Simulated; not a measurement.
# Sb2Pt: one candidate structure

Aim: relax Sb2Pt from this start, structure reported for this formula (Pa-3, No. 205), and see where it ends.

The COD entry's cell or inner coordinates are ideal or old and differ from later refinements, so a difference from it is no clean test against experiment.

Method: DFT PBE, scalar-relativistic, plane waves, PAW.

### Step 1. The structure to begin with

The structure is cubic, space group Pa-3 (No. 205). The conventional cell has a = 6.440 Å, b = 6.440 Å, c = 6.440 Å, α = 90.00°, β = 90.00°, γ = 90.00°. Around Sb (site symmetry 3) lie 3 Pt at 2.67 Å and 1 Sb at 2.79 Å. Pt (site symmetry -3) has 6 Sb at 2.67 Å as nearest neighbours.

Coordinates:

```xyz
12
Lattice="6.4400 0.0000 0.0000 0.0000 6.4400 0.0000 0.0000 0.0000 6.4400" Properties=species:S:1:pos:R:3 pbc="T T T"
Sb    2.4150    2.4150    2.4150
Sb    0.8050    4.0250    5.6350
Sb    5.6350    0.8050    4.0250
Sb    4.0250    5.6350    0.8050
Sb    4.0250    4.0250    4.0250
Sb    5.6350    2.4150    0.8050
Sb    0.8050    5.6350    2.4150
Sb    2.4150    0.8050    5.6350
Pt    0.0000    0.0000    0.0000
Pt    3.2200    0.0000    3.2200
Pt    3.2200    3.2200    0.0000
Pt    0.0000    3.2200    3.2200
```

### Step 2. A first look at the start

Input file input.yaml:

```yaml
crystal:
  lattice:
    - [6.44, 0.0, 0.0]
    - [0.0, 6.44, 0.0]
    - [0.0, 0.0, 6.44]
  atoms:
    - { symbol: Sb, position: [0.375, 0.375, 0.375] }
    - { symbol: Sb, position: [0.125, 0.625, 0.875] }
    - { symbol: Sb, position: [0.875, 0.125, 0.625] }
    - { symbol: Sb, position: [0.625, 0.875, 0.125] }
    - { symbol: Sb, position: [0.625, 0.625, 0.625] }
    - { symbol: Sb, position: [0.875, 0.375, 0.125] }
    - { symbol: Sb, position: [0.125, 0.875, 0.375] }
    - { symbol: Sb, position: [0.375, 0.125, 0.875] }
    - { symbol: Pt, position: [0.0, 0.0, 0.0] }
    - { symbol: Pt, position: [0.5, 0.0, 0.5] }
    - { symbol: Pt, position: [0.5, 0.5, 0.0] }
    - { symbol: Pt, position: [0.0, 0.5, 0.5] }
basis:
  ecutwfc: 420
kpoints:
  mp_grid: { grid: [4, 4, 4] }
hamiltonian:
  xc: pbe
scf:
  occupations: { method: gaussian, width: 0.1 }
  lower_state_search: "off"
output:
  forces: true
  stress: true
  eigenvalues: true
```

Run with:

```console
> dft run input.yaml --threads 1 --pin off --max-ram 2560MiB --backend cpu --events-out ev --progress --plain --runs-dir out
```

Log, shortened:

```text
[...]
SCF converged after 7 iterations
Free energy (F): -101973.342089 eV
[...]
E sigma→0 (E₀):  -101973.336211 eV
Entropy (-TS):   -0.011755 eV (-0.980 meV/atom)
Fermi energy:    14.670982 eV
[...]
--- Forces (eV/Å), atoms counted from 1 ---
  atom   1  Sb    -0.04030486    -0.04030486    -0.04030486
  atom   2  Sb     0.04030486     0.04030486    -0.04030486
  atom   3  Sb    -0.04030486     0.04030486     0.04030486
  atom   4  Sb     0.04030486    -0.04030486     0.04030486
  atom   5  Sb     0.04030486     0.04030486     0.04030486
  atom   6  Sb    -0.04030486    -0.04030486     0.04030486
  atom   7  Sb     0.04030486    -0.04030486    -0.04030486
  atom   8  Sb    -0.04030486     0.04030486    -0.04030486
[...]
--- Stress (GPa, compression-positive) ---
        6.423924      -0.000000       0.000000
       -0.000000       6.423924       0.000000
        0.000000       0.000000       6.423924
  P = ⅓ Tr σ = 6.4239 GPa (64.239 kbar)
--- Band table (eV; the first three rows and the last of 11) ---
[...]
```

It took 18 s on 1 thread of Arm Neoverse V1, shared host; peak memory 0.64 GiB.

Read-out: pressure 6.4 GPa, largest force 0.07 eV/Å, gap on this mesh none (metal). With stress or forces this large, a rough relaxation on a coarse mesh goes ahead of the careful one.

### Step 3. A loose first relaxation

input.yaml: that of step 2 with these lines changed.

```diff
@@ -31 +31,6 @@
   eigenvalues: true
+relax:
+  adjacent_minimum: "off"
+  f_tol: 0.04
+  max_steps: 70
+  cell: { stress_tol: 0.4 }
```

Run with:

```console
> dft run input.yaml --threads 1 --pin off --max-ram 2560MiB --backend cpu --events-out ev --progress --plain --runs-dir out
```

Log:

```text
Warning: RAYON_NUM_THREADS=1 ignored (pool sized by the plan → 1); use --threads N
Engine: dft, aarch64-unknown-linux-gnu
Pseudopotentials: kind: paw
Pseudopotential: Sb, paw, valence charge 15, recommended cutoff 420 eV (normal), Sb.paw
Pseudopotential: Pt, paw, valence charge 18, recommended cutoff 420 eV (normal), Pt.paw
Functional definition: PBE
  parameter kappa = 0.804
  parameter beta = 0.06672455060314922
  exchange = pbe_x(kappa = kappa, mu = beta*pi^2/3)
  correlation = pbe_c(beta = beta)
Crystal: 12 atoms, lattice volume = 267.090 Å³
Basis set: ecut = 420 eV, 5185 PW (Γ), exchange–correlation on 90×90×90 points (8 copies of the dense FFT grid, shifted against one another)
Bands: 116, of which v1, the nominal top of the filled ones, is band 96 counted from 1 (95 counted from 0)
Symmetry: 24 space group operations
Space group: Pa-3 (ITA 205), of the structure as read, at distance tolerance 6.4e-5 Å
k-points: 11 of 64
Non-local potential: Sb, projectors of the file, l = 0: 2, l = 1: 2, l = 2: 2, l = 3: 2
Non-local potential: Pt, projectors of the file, l = 0: 3, l = 1: 2, l = 2: 2, l = 3: 1
PAW form: soft (Blöchl's): semilocal exchange-correlation on the pseudo side does not see the compensation charge
PAW one-centre angular grid: Sb, 590 points (default); XC on 64 Gauss nodes
PAW one-centre angular grid: Pt, 590 points (default); XC on 64 Gauss nodes
Initial density: superposition of atomic densities (neutral atoms: chi_scale 0, normalization atom), corrected by the library's trained network
Initial wavefunctions: pseudopotential atomic-orbital guess
Functional: x = pbe(κ = 0.804, μ = 0.2195149727645171), c = pbe(β = 0.06672455060314922)
SCF iter   1: F=—  HF=-101973.344221 eV  |F-HF|=—  |Δ(HF+E_count)|=         —  Δρ=3.01e-3  dr2=2.95e-2  ethr=1.77e-3  ⟨swp⟩=5.9  Hψ=4703  notcnv=0  defer=25
preconditioner: auto → Kerker (q_TF=auto, 2.582 Å⁻¹)  [metal: Δε(μ)=0.032 eV  Ē_g=8.737 eV  σ=0.100 eV  W_gap=0.18  n_scr=80 (ndim 8)  ℏωp=20.3 eV  f_vac=0.000  D(μ)=2.41/eV (n_scr^D=6)]
SCF iter   2: F=—  HF=-101973.341511 eV  |F-HF|=—  |Δ(HF+E_count)|=   2.71e-3  Δρ=1.28e-3  dr2=2.86e-3  ethr=1.54e-5  ⟨swp⟩=2.0  Hψ=1892  notcnv=0  defer=35
SCF iter   3: F=—  HF=-101973.342021 eV  |F-HF|=—  |Δ(HF+E_count)|=   5.10e-4  Δρ=7.34e-4  dr2=1.29e-3  ethr=1.49e-6  ⟨swp⟩=1.2  Hψ=1143  notcnv=0  defer=35
SCF iter   4: F=—  HF=-101973.342169 eV  |F-HF|=—  |Δ(HF+E_count)|=   1.48e-4  Δρ=1.56e-4  dr2=7.71e-5  ethr=6.72e-7  ⟨swp⟩=2.0  Hψ=1576  notcnv=0  defer=35
SCF iter   5: F=—  HF=-101973.342088 eV  |F-HF|=—  |Δ(HF+E_count)|=   8.13e-5  Δρ=2.65e-5  dr2=2.17e-6  ethr=4.01e-8  ⟨swp⟩=2.0  Hψ=1583  notcnv=0  defer=35
SCF iter   6: F=—  HF=-101973.342089 eV  |F-HF|=—  |Δ(HF+E_count)|=   1.04e-6  Δρ=1.01e-5  dr2=2.44e-7  ethr=1.13e-9  ⟨swp⟩=2.0  Hψ=2023  notcnv=0  defer=35
SCF iter   7: F=-101973.342089 eV  HF=-101973.342089 eV  |F-HF|=2.30e-9  |Δ(HF+E_count)|=   3.45e-8  Δρ=2.65e-6  dr2=2.05e-8  ethr=5.21e-11  ⟨swp⟩=10.3  Hψ=5501  notcnv=0
SCF 1 converged in 7 iterations: F = -101973.342089 eV  dr2 = 2.05e-8
relax step   1: F+E_penalty+E_count = -101973.34208898 eV  Δ(F+E_penalty+E_count) = +0.000e0 eV  max|allowed force component| = 4.030e-2 eV/Å  Δτ_max = 0.0000 Å  P = +6.424 GPa  Ω = 267.090 Å³  (7 SCF iters, dr2 threshold 1.00e-7 eV, accepted)
[... 15 lines left out ...]
relax step   2: F+E_penalty+E_count = -101972.95279743 eV  Δ(F+E_penalty+E_count) = +3.893e-1 eV  max|allowed force component| = 1.220e-1 eV/Å  Δτ_max = 0.0142 Å  P = -7.363 GPa  Ω = 307.519 Å³  energy of the carried Pulay correction = -1.474e-2 eV  (7 SCF iters, dr2 threshold 1.20e-6 eV, rejected (line search))
[... 14 lines left out ...]
relax step   3: F+E_penalty+E_count = -101973.60865617 eV  Δ(F+E_penalty+E_count) = -2.666e-1 eV  max|allowed force component| = 5.567e-3 eV/Å  Δτ_max = 0.0002 Å  P = -0.987 GPa  Ω = 284.615 Å³  energy of the carried Pulay correction = -6.653e-3 eV  (8 SCF iters, accepted)
[... 12 lines left out ...]
relax step   4: F+E_penalty+E_count = -101973.61808504 eV  Δ(F+E_penalty+E_count) = -9.429e-3 eV  max|allowed force component| = 3.886e-3 eV/Å  Δτ_max = 0.0018 Å  P = -0.100 GPa  Ω = 282.130 Å³  energy of the carried Pulay correction = -5.735e-3 eV  (6 SCF iters, dr2 threshold 1.20e-6 eV, accepted)
[... 13 lines left out ...]
relax step   5: F+E_penalty+E_count = -101973.62302759 eV  Δ(F+E_penalty+E_count) = -4.943e-3 eV  max|allowed force component| = 3.858e-3 eV/Å  Δτ_max = 0.0000 Å  P = -0.115 GPa  Ω = 282.130 Å³  stress off target by 1.15e-1 GPa  SCF on the basis re-selected at this cell (its energy is not comparable with the rows above)  (6 SCF iters)
basis re-selected at this cell: Δ(F+E_penalty+E_count) = -4.943e-3 eV, ΔP = -0.016 GPa vs the last step (what re-selecting the basis moved, of the pressure what is left beyond the Pulay correction that the steps carried, after the strain that the cell walked since its last selection, with what the two solves' SCF thresholds leave and, on support functions, any second-order correction that the steps lacked; it is no measure of the basis error at this ecutwfc). This SCF's stress stands 1.15e-1 GPa from its target on what of the cell is left free (relax.cell.stress_tol is 4.00e-1 GPa) and its largest allowed force component is 3.86e-3 eV/Å (relax.f_tol is 4.00e-2 eV/Å): within both
SCF converged after 6 iterations
Free energy (F): -101973.623028 eV
Harris-Foulkes:  -101973.623028 eV  (|F-HF|=0.00e0)
Internal energy: -101973.612979 eV  (E = F + TS)
E sigma→0 (E₀):  -101973.618003 eV
Entropy (-TS):   -0.010049 eV (-0.837 meV/atom)
Fermi energy:    13.569611 eV
--- Per-component energies (eV) ---
  E_band       = -2150.490539
  E_kinetic    = 4209.560979
  E_local      = -20200.314420  (includes V_loc(G=0)·N_el)
  E_nonlocal   = 3700.230223
  E_hartree    = 8627.495559
  E_xc         = -2158.302510
  E_vxc        = -1986.804952  (∫ρ·V_xc dr)
  E_paw        = -74428.888538  (= ΣΔE_a)
  E_vpaw       = -5128.154272  (= ΣTr[D̂ρ^β])
  E_aug_tail   = 0.000785  (compensation charges beyond the density's cutoff)
  E_ewald      = -21723.395058
  E_smearing   = -0.010049  (= −TS)
  E_closure    = 0.000000  (closes the sum)
  Σ components = -101973.623028   (vs F -101973.623028, Δ=0.00e0)
--- Forces (eV/Å), atoms counted from 1 ---
  atom   1  Sb     0.00385800     0.00385800     0.00385800
  atom   2  Sb    -0.00385800    -0.00385800     0.00385800
  atom   3  Sb     0.00385800    -0.00385800    -0.00385800
  atom   4  Sb    -0.00385800     0.00385800    -0.00385800
  atom   5  Sb    -0.00385800    -0.00385800    -0.00385800
  atom   6  Sb     0.00385800     0.00385800    -0.00385800
  atom   7  Sb    -0.00385800     0.00385800     0.00385800
  atom   8  Sb     0.00385800    -0.00385800     0.00385800
  atom   9  Pt     0.00000000    -0.00000000    -0.00000000
  atom  10  Pt     0.00000000    -0.00000000    -0.00000000
  atom  11  Pt    -0.00000000    -0.00000000     0.00000000
  atom  12  Pt     0.00000000    -0.00000000     0.00000000
  max |Σ_I F_I| component: 1.86e-17 eV/Å
--- Stress (GPa, compression-positive) ---
       -0.115323       0.000000       0.000000
        0.000000      -0.115323       0.000000
        0.000000       0.000000      -0.115323
  P = ⅓ Tr σ = -0.1153 GPa (-1.153 kbar)
--- Band table (eV; the first three rows and the last of 11) ---
  k-point 0: bands = ["-85.2296", "-85.2296", "-85.2296", "-85.2296", "-39.4917", "-39.4917", "-39.4917", "-39.4914", "-39.4914", "-39.4913", "-39.4913", "-39.4913", "-39.3614", "-39.3612", "-39.3612", "-39.3612", "-15.5861", "-15.5861", "-15.5861", "-15.5776", "-15.5023", "-15.5023", "-15.5023", "-15.4901", "-15.4901", "-15.4859", "-15.4859", "-15.4859", "-15.4494", "-15.4494", "-15.4479", "-15.4479", "-15.4479", "-15.4403", "-15.4403", "-15.4403", "-15.4315", "-15.4315", "-15.4315", "-15.4310", "-15.4310", "-15.4310", "-15.4272", "-15.4272", "-15.4272", "-15.4250", "-15.4250", "-15.4219", "-15.4219", "-15.4219", "-15.4180", "-15.4180", "-15.4064", "-15.3925", "-15.3925", "-15.3925", "1.2099", "3.3432", "3.3432", "3.3432", "4.7435", "4.7435", "4.7435", "6.2225", "7.9082", "7.9082", "7.9082", "8.5438", "8.5438", "8.5438", "9.0347", "9.0347", "9.2883", "9.2883", "9.2883", "9.8496", "9.8496", "9.8496", "10.1536", "10.1536", "10.1536", "10.2863", "10.2863", "10.3911", "10.3911", "10.3911", "10.4101", "10.4792", "10.4792", "11.3233", "11.3233", "11.3233", "11.8492", "13.0889", "13.0889", "13.0889", "13.5169", "13.5169", "13.5169", "14.5415", "16.6906", "16.6906", "16.6906", "17.7487", "17.7487", "17.7487", "17.8514", "18.1327", "18.1327", "19.3202", "19.3202", "19.3202", "20.7158", "20.7158", "20.7158", "21.0973"]
[... 3 lines left out ...]
--- Relaxed structure (4 steps of the walk, 3 accepted, 1 SCFs on fresh bases) ---
  F+E_penalty+E_count = -101973.62302759 eV   max|allowed force component| = 3.858e-3 eV/Å   (the final SCF, on the basis selected at the relaxed cell)
  cell:  # Å, volume = 282.1298 Å³
    - [6.558677999480227, 0.0, 0.0]
    - [-1.0271626370065257e-33, 6.558677999480227, 0.0]
    - [0.0, 0.0, 6.558677999480227]
  atoms:
    - { symbol: Sb, position: [0.3748560890740729, 0.3748560890740729, 0.3748560890740729] }
    - { symbol: Sb, position: [0.1251439109259271, 0.625143910925927, 0.8748560890740731] }
    - { symbol: Sb, position: [0.8748560890740731, 0.1251439109259271, 0.625143910925927] }
    - { symbol: Sb, position: [0.625143910925927, 0.8748560890740731, 0.1251439109259271] }
    - { symbol: Sb, position: [0.625143910925927, 0.625143910925927, 0.625143910925927] }
    - { symbol: Sb, position: [0.8748560890740731, 0.3748560890740729, 0.1251439109259271] }
    - { symbol: Sb, position: [0.1251439109259271, 0.8748560890740731, 0.3748560890740729] }
    - { symbol: Sb, position: [0.3748560890740729, 0.1251439109259271, 0.8748560890740731] }
    - { symbol: Pt, position: [1.728925852637998e-35, -5.61181248698502e-21, -8.417718730477542e-21] }
    - { symbol: Pt, position: [0.5, -5.611812486985015e-21, 0.5] }
    - { symbol: Pt, position: [0.5, 0.5, -8.417718730477521e-21] }
    - { symbol: Pt, position: [3.5980348825169156e-35, 0.5, 0.5] }
```

It took 2.1 min on 1 thread of Arm Neoverse V1, shared host; peak memory 0.67 GiB.

The steps of the relaxation:

| step | energy from step 1 (eV/cell) | largest force component (eV/Å) | pressure (GPa) | volume (Å³) |
| --- | --- | --- | --- | --- |
| 1 | 0.0000 | 0.0403 | 6.42 | 267.09 |
| 2 | 0.3893 | 0.1220 | -7.36 | 307.52 |
| 3 | -0.2666 | 0.0056 | -0.99 | 284.61 |
| 4 | -0.2760 | 0.0039 | -0.10 | 282.13 |
| 5 | -0.2809 | 0.0039 | -0.12 | 282.13 |

Step 1 is the start. Step 5 repeats the geometry before it on a plane-wave basis chosen anew for that cell, so its energy need not be comparable with the rows above. Step 2 was tried and not accepted.

|  | before | after | change |
| --- | --- | --- | --- |
| a (Å) | 6.440 | 6.559 | +1.8 % |
| b (Å) | 6.440 | 6.559 | +1.8 % |
| c (Å) | 6.440 | 6.559 | +1.8 % |
| volume (Å³/atom) | 22.26 | 23.51 | +5.6 % |
| shortest distance (Å) | 2.670 | 2.719 | +1.8 % |
| space group (0.01 Å) | Pa-3 | Pa-3 | same |

Forces and stress were held to the start's 24 operations: a distortion of lower symmetry was not tested.

(Continued in part 2 of 2.)
